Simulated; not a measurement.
# EuCo2P2 (I4/mmm): seeking the equilibrium cell, part 2 of 4

Aim: the volume at which the pressure of EuCo2P2 (I4/mmm) vanishes.

DFT r²SCAN, scalar-relativistic, plane waves, PAW. The steps go on from the part before.

**3. Another level, run 2**

Input file input.yaml:

```yaml
crystal:
  lattice:
    - [-1.8863967375, 1.8863967375, 5.4227469137]
    - [1.8863967375, -1.8863967375, 5.4227469137]
    - [1.8863967375, 1.8863967375, -5.4227469137]
  atoms:
    - { symbol: Eu, position: [0.0, 0.0, 0.0], spin: 7.0 }
    - { symbol: Co, position: [0.75, 0.25, 0.5], spin: 1.5 }
    - { symbol: Co, position: [0.25, 0.75, 0.5], spin: 1.5 }
    - { symbol: P, position: [0.6434842338, 0.6434842338, 0.0] }
    - { symbol: P, position: [0.3565157662, 0.3565157662, 0.0] }
basis:
  ecutwfc: 500
  ecutrho_ratio: 4
kpoints:
  mp_grid: { grid: [14, 14, 14] }
hamiltonian:
  xc: r2scan
scf:
  occupations: { method: gaussian, width: 0.05 }
output:
  forces: true
  stress: true
  eigenvalues: true
  populations: true
magnetization:
  spin_polarized: true
relax:
  f_tol: 0.02
  max_steps: 40
  cell: { stress_tol: 0.2, fix: [volume] }
```

Started as:

```
dft run input.yaml --threads 4 --pin off --max-ram 10240MiB --backend cpu --events-out ev --progress --plain --runs-dir out
```

Output:

```text
Warning: RAYON_NUM_THREADS=4 ignored (pool sized by the plan → 4); use --threads N
basis.fft_grid_basis auto: the FFT boxes are laid along the combinations [[1, 0, 1], [0, 1, 1], [0, 0, 1]] of the cell's own vectors, 3.773, 3.773 and 6.043 Å long. The dense box has 30×30×45 points. Along the cell's own vectors, as sized, it would have 45×45×45, 2.25 times as many. Of the 16 symmetry operations that the crystal satisfies within crystal.symmetry.tolerance (time reversal apart; of a slab, those that keep its plane) the dense box along the cell's own vectors carries 16, and the one as laid loses 12 of those. basis.fft_grid_basis: typed keeps the cell's own vectors: state it where this run's energies or levels are differenced outside the engine with another run's, or held beside a run that keeps those vectors.
Eu: projections on atomic orbitals take those of the free atom [Kr 4d10] 4f7 5s2 5p6 5d0 6s2, of charge +0.00 (hamiltonian.pseudopotentials.projection_atoms); the dataset's partial waves leave at most 1.0e-3 of an orbital's norm unspanned inside its sphere
Engine: dft, x86_64-unknown-linux-gnu
Pseudopotentials: kind: paw
Pseudopotential: Eu, paw, valence charge 17, recommended cutoff 500 eV (meta_gga), Eu.paw
Pseudopotential: Co, paw, valence charge 17, recommended cutoff 500 eV (meta_gga), Co.paw
Pseudopotential: P, paw, valence charge 5, recommended cutoff 500 eV (meta_gga), P.paw
Functional definition: r2SCAN
  parameter k0 = 0.174
  parameter k1 = 0.065
  parameter a1 = 4.9479
  exchange = r2scan_x(k0 = k0, k1 = k1, a1 = a1)
  correlation = r2scan_c
Crystal: 5 atoms, lattice volume = 77.187 Å³
Basis set: ecut = 500 eV, 1951 PW (Γ), FFT grids on a1+a3, a2+a3, a3, exchange–correlation on 120×120×180 points (64 copies of the dense FFT grid, shifted against one another)
Bands: 43, of which v1, the nominal top of the filled ones, is band 31 counted from 1 (30 counted from 0)
Symmetry: 16 space group operations
Space group: I4/mmm (ITA 139), of the structure as read, at distance tolerance 4.3e-5 Å
Magnetic group: BNS 139.531 (UNI 1191), of the structure as read, at distance tolerance 4.3e-5 Å
k-points: 244 of 2744
Non-local potential: Eu, projectors of the file, l = 0: 3, l = 1: 2, l = 2: 2, l = 3: 3
Non-local potential: Co, projectors of the file, l = 0: 3, l = 1: 2, l = 2: 3, l = 3: 1
Non-local potential: P, projectors of the file, l = 0: 2, l = 1: 2, l = 2: 2
PAW form: soft (Blöchl's): semilocal exchange-correlation on the pseudo side does not see the compensation charge
PAW frozen core: Eu, regenerated for the run's functional (the file was generated under x = pbe(κ = 0.804, μ = 0.2195149727645171), c = pbe(β = 0.06672455060314922))
PAW frozen core: Co, regenerated for the run's functional (the file was generated under x = pbe(κ = 0.804, μ = 0.2195149727645171), c = pbe(β = 0.06672455060314922))
PAW frozen core: P, regenerated for the run's functional (the file was generated under x = pbe(κ = 0.804, μ = 0.2195149727645171), c = pbe(β = 0.06672455060314922))
PAW one-centre angular grid: Eu, 2702 points (default); XC on 160 Gauss nodes
PAW one-centre angular grid: Co, 590 points (default); XC on 160 Gauss nodes
PAW one-centre angular grid: P, 302 points (default); XC on 160 Gauss nodes
Initial density: superposition of atomic densities (chi_scale 0.1, normalization cell)
Starting moments: Σ|m| = 10 μB on 3 of 5 sites
Initial wavefunctions: pseudopotential atomic-orbital guess
Functional: x = r2scan, c = r2scan; τ floored in thin density (d = 2e-4 eV/Å³)
iter 1 solved again at ethr=2.45e-3 eV; its pass at ethr=3.10e-3 eV (dr2=1.50e0 eV) is discarded
SCF iter   1: F=—  HF=-20562.889808 eV  |F-HF|=—  |Δ(HF+E_count)|=         —  Δρ=4.07e-2 (↑3.61e-2 ↓4.07e-2)  dr2=2.25e0  dr2_τ=3.33e-2  dr2_m=3.29e-1  M=9.358 μB ∫|m|=9.663 μB  β_m=1.00  ethr=2.45e-3  ⟨swp⟩=2.7  Hψ=127465  notcnv=0
Mixer restart at iter 1: flushing history
preconditioner: auto → Kerker (q_TF=auto, 2.623 Å⁻¹)  [metal: Δε(μ)=0.002 eV  Ē_g=10.168 eV  σ=0.050 eV  W_gap=0.02  n_scr=24 (ndim 8)  ℏωp=27.7 eV  f_vac=0.000  D(μ)=5.72/eV (n_scr^D=62)]
spin=Collinear: Kerker preconditioning applied to the charge; magnetization (m = ρ↑ − ρ↓) channel mixes plain (no charge-response kernel on spin).
SCF iter   2: F=—  HF=-20562.361624 eV  |F-HF|=—  |Δ(HF+E_count)|=   5.28e-1  Δρ=2.06e-2 (↑1.79e-2 ↓2.06e-2)  dr2=1.67e0  dr2_τ=8.02e-3  dr2_m=5.75e-3  M=9.160 μB ∫|m|=9.565 μB  β_m=1.00  ethr=2.45e-3  ⟨swp⟩=3.1  Hψ=43983  notcnv=0  defer=1288  κ⁻¹=1.0e0(r=1)
SCF iter   3: F=—  HF=-20563.366117 eV  |F-HF|=—  |Δ(HF+E_count)|=    1.00e0  Δρ=2.00e-2 (↑1.36e-2 ↓2.00e-2)  dr2=1.54e0  dr2_τ=2.54e-3  dr2_m=1.26e-2  M=9.080 μB ∫|m|=9.494 μB  β_m=1.00  ethr=2.45e-3  ⟨swp⟩=2.0  Hψ=29548  notcnv=0  defer=1312  κ⁻¹=5.8e-3(r=2)
SCF iter   4: F=—  HF=-20564.678098 eV  |F-HF|=—  |Δ(HF+E_count)|=    1.31e0  Δρ=1.65e-2 (↑1.08e-2 ↓1.65e-2)  dr2=1.30e0  dr2_τ=1.52e-3  dr2_m=1.11e-2  M=8.947 μB ∫|m|=9.363 μB  β_m=1.00  ethr=2.45e-3  ⟨swp⟩=2.0  Hψ=26317  notcnv=0  defer=1319  κ⁻¹=2.6e-3(r=3)
SCF iter   5: F=—  HF=-20566.025886 eV  |F-HF|=—  |Δ(HF+E_count)|=    1.35e0  Δρ=7.20e-3 (↑7.20e-3 ↓6.69e-3)  dr2=4.31e-1  dr2_τ=3.34e-3  dr2_m=6.84e-4  M=8.551 μB ∫|m|=8.943 μB  β_m=1.00  ethr=2.13e-3  ⟨swp⟩=3.1  Hψ=40512  notcnv=0  defer=1349  κ⁻¹=8.3e-4(r=4)
SCF iter   6: F=—  HF=-20566.064079 eV  |F-HF|=—  |Δ(HF+E_count)|=   3.82e-2  Δρ=9.34e-3 (↑9.34e-3 ↓3.19e-3)  dr2=5.89e-2  dr2_τ=6.74e-4  dr2_m=1.30e-2  M=8.365 μB ∫|m|=8.716 μB  β_m=1.00  ethr=7.06e-4  ⟨swp⟩=3.0  Hψ=37522  notcnv=0  defer=1397  κ⁻¹=2.7e-4(r=5)
SCF iter   7: F=—  HF=-20566.135825 eV  |F-HF|=—  |Δ(HF+E_count)|=         —  Δρ=1.22e-2 (↑1.22e-2 ↓3.04e-3)  dr2=7.65e-2  dr2_τ=5.60e-4  dr2_m=3.19e-2  M=8.240 μB ∫|m|=8.589 μB  β_m=1.00  ethr=9.66e-5  ⟨swp⟩=2.1  Hψ=26652  notcnv=0  defer=1399
Mixer restart at iter 7: flushing history
SCF iter   8: F=—  HF=-20566.159331 eV  |F-HF|=—  |Δ(HF+E_count)|=   2.35e-2  Δρ=6.82e-3 (↑6.82e-3 ↓3.23e-3)  dr2=6.25e-2  dr2_τ=6.79e-4  dr2_m=2.81e-3  M=8.205 μB ∫|m|=8.547 μB  β_m=1.00  ethr=9.66e-5  ⟨swp⟩=2.0  Hψ=24873  notcnv=0  defer=1399  κ⁻¹=1.0e0(r=1)
SCF iter   9: F=—  HF=-20566.184068 eV  |F-HF|=—  |Δ(HF+E_count)|=   2.47e-2  Δρ=3.43e-3 (↑3.43e-3 ↓2.58e-3)  dr2=3.15e-2  dr2_τ=2.62e-4  dr2_m=1.57e-4  M=8.179 μB ∫|m|=8.509 μB  β_m=1.00  ethr=9.66e-5  ⟨swp⟩=2.2  Hψ=28567  notcnv=0  defer=1399  κ⁻¹=2.0e-1(r=2)
SCF iter  10: F=—  HF=-20566.195480 eV  |F-HF|=—  |Δ(HF+E_count)|=   1.14e-2  Δρ=1.62e-3 (↑1.62e-3 ↓1.56e-3)  dr2=8.43e-3  dr2_τ=9.63e-5  dr2_m=3.61e-5  M=8.150 μB ∫|m|=8.462 μB  β_m=1.00  ethr=5.16e-5  ⟨swp⟩=2.5  Hψ=41675  notcnv=0  defer=1403  κ⁻¹=3.4e-3(r=3)
SCF iter  11: F=—  HF=-20566.200165 eV  |F-HF|=—  |Δ(HF+E_count)|=   4.68e-3  Δρ=9.82e-4 (↑6.80e-4 ↓9.82e-4)  dr2=1.50e-3  dr2_τ=3.70e-5  dr2_m=2.67e-4  M=8.142 μB ∫|m|=8.449 μB  β_m=1.00  ethr=1.38e-5  ⟨swp⟩=2.1  Hψ=41543  notcnv=0  defer=1400  κ⁻¹=6.7e-4(r=4)
SCF iter  12: F=—  HF=-20566.200476 eV  |F-HF|=—  |Δ(HF+E_count)|=   3.12e-4  Δρ=4.56e-4 (↑4.56e-4 ↓3.82e-4)  dr2=6.16e-4  dr2_τ=1.05e-5  dr2_m=2.55e-5  M=8.134 μB ∫|m|=8.436 μB  β_m=1.00  ethr=2.45e-6  ⟨swp⟩=2.4  Hψ=33048  notcnv=0  defer=1400  κ⁻¹=5.5e-4(r=5)
SCF iter  13: F=—  HF=-20566.200476 eV  |F-HF|=—  |Δ(HF+E_count)|=   4.48e-7  Δρ=3.74e-4 (↑3.44e-4 ↓3.74e-4)  dr2=2.83e-4  dr2_τ=4.41e-6  dr2_m=1.03e-5  M=8.133 μB ∫|m|=8.433 μB  β_m=1.00  ethr=1.01e-6  ⟨swp⟩=2.0  Hψ=30430  notcnv=0  defer=1400  κ⁻¹=4.4e-4(r=6)
SCF iter  14: F=—  HF=-20566.200708 eV  |F-HF|=—  |Δ(HF+E_count)|=   2.32e-4  Δρ=1.65e-4 (↑1.43e-4 ↓1.65e-4)  dr2=3.32e-5  dr2_τ=7.07e-7  dr2_m=4.12e-6  M=8.127 μB ∫|m|=8.423 μB  β_m=1.00  ethr=4.63e-7  ⟨swp⟩=2.0  Hψ=38701  notcnv=0  defer=1400  κ⁻¹=1.4e-4(r=7)
SCF iter  15: F=—  HF=-20566.200746 eV  |F-HF|=—  |Δ(HF+E_count)|=   3.78e-5  Δρ=1.21e-4 (↑1.21e-4 ↓7.64e-5)  dr2=1.68e-5  dr2_τ=5.18e-7  dr2_m=1.75e-6  M=8.128 μB ∫|m|=8.425 μB  β_m=1.00  ethr=5.44e-8  ⟨swp⟩=2.0  Hψ=32730  notcnv=0  defer=1395  κ⁻¹=3.5e-5(r=8)
SCF iter  16: F=—  HF=-20566.200793 eV  |F-HF|=—  |Δ(HF+E_count)|=   4.77e-5  Δρ=5.15e-5 (↑5.15e-5 ↓4.08e-5)  dr2=3.78e-6  dr2_τ=9.62e-8  dr2_m=8.38e-8  M=8.129 μB ∫|m|=8.427 μB  β_m=1.00  ethr=2.75e-8  ⟨swp⟩=2.0  Hψ=35932  notcnv=0  defer=1395  κ⁻¹=1.8e-5(r=8)
SCF iter  17: F=—  HF=-20567.112660 eV  |F-HF|=—  |Δ(HF+E_count)|=         —  Δρ=8.16e-2 (↑8.16e-2 ↓7.91e-2)  dr2=6.43e-3  dr2_τ=4.39e-2  dr2_m=4.57e0  M=6.234 μB ∫|m|=7.680 μB  β_m=1.00  ethr=6.20e-9  ⟨swp⟩=2.0  Hψ=30797  notcnv=0  defer=1395
Mixer restart at iter 17: flushing history
SCF iter  18: F=—  HF=-20566.141998 eV  |F-HF|=—  |Δ(HF+E_count)|=   9.71e-1  Δρ=1.69e-2 (↑1.17e-2 ↓1.69e-2)  dr2=1.12e-2  dr2_τ=1.08e-3  dr2_m=1.44e-1  M=6.073 μB ∫|m|=7.881 μB  β_m=1.00  ethr=8.20e-5  ⟨swp⟩=3.6  Hψ=50624  notcnv=0  defer=1411
SCF iter  19: F=—  HF=-20566.147796 eV  |F-HF|=—  |Δ(HF+E_count)|=         —  Δρ=5.00e-3 (↑4.46e-3 ↓5.00e-3)  dr2=2.74e-4  dr2_τ=3.02e-4  dr2_m=1.57e-2  M=6.009 μB ∫|m|=7.999 μB  β_m=1.00  ethr=1.84e-5  ⟨swp⟩=2.1  Hψ=44260  notcnv=0  defer=1675
Mixer restart at iter 19: flushing history
SCF iter  20: F=—  HF=-20566.151091 eV  |F-HF|=—  |Δ(HF+E_count)|=   3.29e-3  Δρ=2.88e-3 (↑2.66e-3 ↓2.88e-3)  dr2=2.28e-4  dr2_τ=4.84e-5  dr2_m=5.28e-3  M=5.962 μB ∫|m|=8.069 μB  β_m=1.00  ethr=4.49e-7  ⟨swp⟩=3.0  Hψ=40418  notcnv=0  defer=1678  κ⁻¹=1.0e0(r=1)
SCF iter  21: F=—  HF=-20566.160039 eV  |F-HF|=—  |Δ(HF+E_count)|=   8.95e-3  Δρ=1.08e-3 (↑1.08e-3 ↓1.06e-3)  dr2=2.38e-4  dr2_τ=4.64e-6  dr2_m=7.12e-4  M=5.880 μB ∫|m|=8.184 μB  β_m=1.00  ethr=3.74e-7  ⟨swp⟩=3.0  Hψ=44265  notcnv=0  defer=1678  κ⁻¹=6.6e-3(r=2)
SCF iter  22: F=—  HF=-20566.166490 eV  |F-HF|=—  |Δ(HF+E_count)|=   6.45e-3  Δρ=5.34e-4 (↑5.34e-4 ↓4.65e-4)  dr2=2.09e-4  dr2_τ=1.42e-6  dr2_m=1.26e-4  M=5.821 μB ∫|m|=8.263 μB  β_m=1.00  ethr=3.74e-7  ⟨swp⟩=3.0  Hψ=40282  notcnv=0  defer=1678  κ⁻¹=1.7e-3(r=3)
SCF iter  23: F=—  HF=-20566.169043 eV  |F-HF|=—  |Δ(HF+E_count)|=   2.55e-3  Δρ=2.32e-4 (↑2.32e-4 ↓1.76e-4)  dr2=9.57e-5  dr2_τ=3.92e-7  dr2_m=1.47e-5  M=5.778 μB ∫|m|=8.322 μB  β_m=1.00  ethr=3.42e-7  ⟨swp⟩=3.0  Hψ=39087  notcnv=0  defer=1678  κ⁻¹=8.1e-4(r=4)
SCF iter  24: F=—  HF=-20566.169063 eV  |F-HF|=—  |Δ(HF+E_count)|=         —  Δρ=8.36e-5 (↑8.36e-5 ↓7.24e-5)  dr2=1.52e-5  dr2_τ=1.89e-7  dr2_m=1.19e-6  M=5.759 μB ∫|m|=8.348 μB  ethr=1.57e-7  ⟨swp⟩=2.4  Hψ=36995  notcnv=0  defer=1678
Mixer restart at iter 24: flushing history
SCF iter  25: F=—  HF=-20566.200797 eV  |F-HF|=—  |Δ(HF+E_count)|=         —  Δρ=3.75e-5 (↑3.65e-5 ↓3.75e-5)  dr2=2.58e-6  dr2_τ=3.65e-8  dr2_m=1.86e-8  M=8.129 μB ∫|m|=8.427 μB  β_m=1.00  ethr=6.20e-9  ⟨swp⟩=3.7  Hψ=53582  notcnv=0  defer=1369
SCF iter  26: F=—  HF=-20566.200798 eV  |F-HF|=—  |Δ(HF+E_count)|=   9.23e-7  Δρ=3.40e-5 (↑2.45e-5 ↓3.40e-5)  dr2=2.06e-6  dr2_τ=3.64e-8  dr2_m=2.45e-8  M=8.129 μB ∫|m|=8.427 μB  β_m=1.00  ethr=4.23e-9  ⟨swp⟩=1.0  Hψ=24889  notcnv=0  defer=1369  κ⁻¹=1.0e0(r=1)
SCF iter  27: F=—  HF=-20566.200799 eV  |F-HF|=—  |Δ(HF+E_count)|=   9.66e-7  Δρ=1.64e-5 (↑1.22e-5 ↓1.64e-5)  dr2=1.22e-6  dr2_τ=5.28e-9  dr2_m=7.72e-9  M=8.128 μB ∫|m|=8.426 μB  β_m=1.00  ethr=3.37e-9  ⟨swp⟩=2.0  Hψ=31741  notcnv=0  defer=1370  κ⁻¹=1.5e-1(r=2)
SCF iter  28: F=—  HF=-20566.200798 eV  |F-HF|=—  |Δ(HF+E_count)|=   2.39e-7  Δρ=1.04e-5 (↑1.04e-5 ↓9.12e-6)  dr2=4.21e-7  dr2_τ=1.92e-9  dr2_m=1.80e-9  M=8.128 μB ∫|m|=8.426 μB  β_m=1.00  ethr=2.00e-9  ⟨swp⟩=2.0  Hψ=32042  notcnv=0  defer=1370  κ⁻¹=7.0e-2(r=3)
SCF iter  29: F=—  HF=-20566.200798 eV  |F-HF|=—  |Δ(HF+E_count)|=   7.10e-8  Δρ=6.39e-6 (↑6.39e-6 ↓6.23e-6)  dr2=1.18e-7  dr2_τ=1.58e-9  dr2_m=4.13e-10  M=8.128 μB ∫|m|=8.426 μB  β_m=1.00  ethr=6.90e-10  ⟨swp⟩=2.0  Hψ=33514  notcnv=0  defer=1370  κ⁻¹=6.3e-3(r=4)
SCF iter  30: F=—  HF=-20566.200799 eV  |F-HF|=—  |Δ(HF+E_count)|=   4.63e-8  Δρ=3.30e-6 (↑3.30e-6 ↓2.59e-6)  dr2=2.60e-8  dr2_τ=1.81e-10  dr2_m=8.32e-10  M=8.128 μB ∫|m|=8.426 μB  β_m=1.00  ethr=1.94e-10  ⟨swp⟩=2.0  Hψ=30961  notcnv=0  defer=1370  κ⁻¹=1.9e-3(r=5)
SCF iter  31: F=—  HF=-20566.200799 eV  |F-HF|=—  |Δ(HF+E_count)|=   5.60e-9  Δρ=1.88e-6 (↑1.88e-6 ↓9.89e-7)  dr2=6.40e-9  dr2_τ=3.98e-11  dr2_m=2.51e-10  M=8.128 μB ∫|m|=8.426 μB  β_m=1.00  ethr=4.26e-11  ⟨swp⟩=2.2  Hψ=31203  notcnv=0  defer=1370  κ⁻¹=1.4e-3(r=6)
SCF iter  32: F=—  HF=-20566.200799 eV  |F-HF|=—  |Δ(HF+E_count)|=   2.79e-9  Δρ=1.25e-6 (↑1.25e-6 ↓6.56e-7)  dr2=3.57e-9  dr2_τ=8.95e-12  dr2_m=9.58e-11  M=8.128 μB ∫|m|=8.426 μB  β_m=1.00  ethr=1.05e-11  ⟨swp⟩=2.0  Hψ=32239  notcnv=0  defer=1370  κ⁻¹=1.2e-4(r=7)
SCF iter  33: F=-20566.200798 eV  HF=-20566.200799 eV  |F-HF|=1.74e-8  |Δ(HF+E_count)|=   3.16e-9  Δρ=3.93e-6 (↑3.93e-6 ↓1.31e-6)  dr2=1.83e-8  dr2_τ=2.44e-11  dr2_m=2.40e-9  M=8.128 μB ∫|m|=8.426 μB  ethr=5.86e-12  ⟨swp⟩=8.4  Hψ=89166  notcnv=0
SCF 1 converged in 33 iterations: F = -20566.200798 eV  dr2 = 1.83e-8
relax step   1: F+E_penalty+E_count = -20566.20079849 eV  Δ(F+E_penalty+E_count) = +0.000e0 eV  max|allowed force component| = 5.673e-1 eV/Å  Δτ_max = 0.0000 Å  P = -1.658 GPa  Ω = 77.187 Å³  fix = [volume]  reactions: volume -1.658 GPa  (33 SCF iters, dr2 threshold 1.00e-7 eV, accepted)
[... 21 lines left out ...]
relax step   2: F+E_penalty+E_count = -20566.22009096 eV  Δ(F+E_penalty+E_count) = -1.929e-2 eV  max|allowed force component| = 2.242e-1 eV/Å  Δτ_max = 0.0232 Å  P = -0.753 GPa  Ω = 77.187 Å³  fix = [volume]  reactions: volume -0.753 GPa  (13 SCF iters, dr2 threshold 5.00e-7 eV, accepted)
[... 17 lines left out ...]
relax step   3: F+E_penalty+E_count = -20566.22356440 eV  Δ(F+E_penalty+E_count) = -3.473e-3 eV  max|allowed force component| = 3.664e-3 eV/Å  Δτ_max = 0.0150 Å  P = -0.126 GPa  Ω = 77.187 Å³  energy of the carried Pulay correction = -7.350e-18 eV  fix = [volume]  reactions: volume -0.126 GPa  (13 SCF iters, dr2 threshold 5.00e-7 eV, accepted)
[... 28 lines left out ...]
relax step   4: F+E_penalty+E_count = -20566.22357977 eV  Δ(F+E_penalty+E_count) = -1.537e-5 eV  max|allowed force component| = 3.668e-3 eV/Å  Δτ_max = 0.0000 Å  P = -0.126 GPa  Ω = 77.187 Å³  fix = [volume]  reactions: volume -0.126 GPa  stress off target by 3.18e-2 GPa on what of the cell is left free  SCF on the basis re-selected at this cell (its energy is not comparable with the rows above)  (20 SCF iters)
basis re-selected at this cell: Δ(F+E_penalty+E_count) = -1.537e-5 eV, ΔP = +0.000 GPa vs the last step (what re-selecting the basis moved, of the pressure what is left beyond the Pulay correction that the steps carried, after the strain that the cell walked since its last selection, with what the two solves' SCF thresholds leave and, on support functions, any second-order correction that the steps lacked; it is no measure of the basis error at this ecutwfc). This SCF's stress stands 3.18e-2 GPa from its target on what of the cell is left free (relax.cell.stress_tol is 2.00e-1 GPa) and its largest allowed force component is 3.67e-3 eV/Å (relax.f_tol is 2.00e-2 eV/Å): within both
SCF converged after 20 iterations
Stability not checked: this state was not tested for a lower state beside it, because the mixer in use, unlike msr1, does not test its closes by its own steps (another_mixer; see scf.mixing.algorithm and scf.lower_state_search)
Magnetization: 8.2222 μB (34.6111 up, 26.3889 down)
Absolute magnetization: 8.4972 μB (∫|ρ↑−ρ↓|, with the PAW one-centre terms)
Spin contamination: 0.0859 ħ² per cell (⟨S²⟩ above its minimum at these occupations)
Per-site moments (μB) at R_I (Å): [(6.737389233124605, 1.2827788183782804), (0.6668821767538204, 0.9049025515323136), (0.6668821767538201, 0.9049025515323136), (-0.015411292396271816, 0.9049025515323141), (-0.015411292396271922, 0.9049025515323136)]
Free energy (F): -20566.223580 eV
Harris-Foulkes:  -20566.223580 eV  (|F-HF|=3.09e-10)
Internal energy: -20566.219568 eV  (E = F + TS)
E sigma→0 (E₀):  -20566.221574 eV
Entropy (-TS):   -0.004012 eV (-0.802 meV/atom)
Fermi energy:    14.519834 eV
--- Per-component energies (eV) ---
  E_band       = -563.570558
  E_kinetic    = 1419.314967
  E_local      = -9808.510203  (includes V_loc(G=0)·N_el)
  E_nonlocal   = 1446.931430
  E_hartree    = 4205.323230
  E_xc         = -610.537070
  E_vxc        = -826.738120  (∫ρ·V_xc dr)
  E_paw        = -10606.833921  (= ΣΔE_a)
  E_vpaw       = -1254.289748  (= ΣTr[D̂ρ^β])
  E_aug_tail   = 0.000074  (compensation charges beyond the density's cutoff)
  E_vtau       = 49.076246  (kinetic-family band-sum trace: ∫τ·v_τ [+ j·A + Jᵃ·Aᵃ] dr)
  E_ewald      = -6611.416722
  E_core_change = -0.491353  (= ΣΔE_core)
  E_smearing   = -0.004012  (= −TS)
  E_closure    = 0.000000  (closes the sum)
  Σ components = -20566.223580   (vs F -20566.223580, Δ=0.00e0)
--- Forces (eV/Å), atoms counted from 1 ---
  atom   1  Eu    -0.00000000    -0.00000000     0.00000000
  atom   2  Co     0.00000000     0.00000000     0.00000000
  atom   3  Co    -0.00000000     0.00000000    -0.00000000
  atom   4  P     -0.00000000     0.00000000     0.00366790
  atom   5  P      0.00000000     0.00000000    -0.00366790
  max |Σ_I F_I| component: 6.94e-18 eV/Å
--- Stress (GPa, compression-positive) ---
       -0.142103       0.000000      -0.000000
        0.000000      -0.142103      -0.000000
       -0.000000      -0.000000      -0.094391
  P = ⅓ Tr σ = -0.1262 GPa (-1.262 kbar)
--- Band table (eV; the first three rows and the last of 488) ---
  k-point 0 ↑: bands = ["-84.5305", "-84.5163", "-46.5559", "-46.5559", "-46.4772", "-46.4772", "-46.1284", "-46.1109", "-28.1403", "-6.3260", "-6.1910", "-6.1910", "0.8174", "3.5339", "7.8448", "9.9107", "9.9107", "9.9370", "10.3890", "10.6246", "10.6246", "12.4058", "12.7009", "13.1095", "13.3477", "13.3786", "13.3786", "13.8496", "13.8496", "13.9736", "14.0427", "14.0753", "14.0753", "14.1522", "14.3203", "16.7109", "16.7109", "18.4502", "18.4736", "18.9529", "19.0473", "19.4695", "19.7597"]
[... 3 lines left out ...]
--- Relaxed structure (3 steps of the walk, 3 accepted, 1 SCFs on fresh bases) ---
  F+E_penalty+E_count = -20566.22357977 eV   max|allowed force component| = 3.668e-3 eV/Å   (the final SCF, on the basis selected at the relaxed cell)
  cell:  # Å, volume = 77.1872 Å³
    - [-1.891705101278235, 1.891705101278235, 5.392355786859972]
    - [1.891705101278235, -1.891705101278235, 5.392355786859972]
    - [1.891705101278235, 1.891705101278235, -5.392355786859972]
  atoms:
    - { symbol: Eu, position: [3.198975544284043e-20, 3.198975544284033e-20, -7.720987274252255e-35] }
    - { symbol: Co, position: [0.7499999999999999, 0.25000000000000006, 0.49999999999999994] }
    - { symbol: Co, position: [0.25000000000000006, 0.7499999999999999, 0.49999999999999994] }
    - { symbol: P, position: [0.6470061557493728, 0.6470061557493728, 2.751502155188587e-35] }
    - { symbol: P, position: [0.35299384425062713, 0.35299384425062713, 1.4726105859716844e-35] }
--- Löwdin populations: 5 sites ---
  site symbol       q [e]    m [muB]
     0     Eu     17.1372     6.9870
     1     Co     16.5465     0.6501
     2     Co     16.5465     0.6501
     3      P      5.0994    -0.0080
     4      P      5.0994    -0.0080
  spilling = 0.009360 (of n_electrons = 61.000000)
```

Wall time 3.9 min (4 threads of Intel Xeon 6975P-C (Granite Rapids), shared host); peak memory 2.3 GiB.

Relaxation path:

| step | energy from step 1 (meV/atom) | largest force component (eV/Å) | pressure (GPa) | volume (Å³/atom) |
| --- | --- | --- | --- | --- |
| 1 | 0.0 | 0.567 | -1.66 | 15.437 |
| 2 | -3.9 | 0.224 | -0.75 | 15.437 |
| 3 | -4.6 | 0.004 | -0.13 | 15.437 |
| 4 | -4.6 | 0.004 | -0.13 | 15.437 |

Step 1 is the start. Step 4 repeats the geometry before it on a plane-wave basis chosen anew for the final cell, which leaves the energy as it was. The run keeps the 16 symmetry operations that it found, so it can't reach a distortion that breaks them.

In short: volume 15.437 Å³/atom, pressure -0.13 GPa, metallic, moments in the atoms' spheres Eu 6.74; Co 0.67 μB.

[end of part 2 of 4]
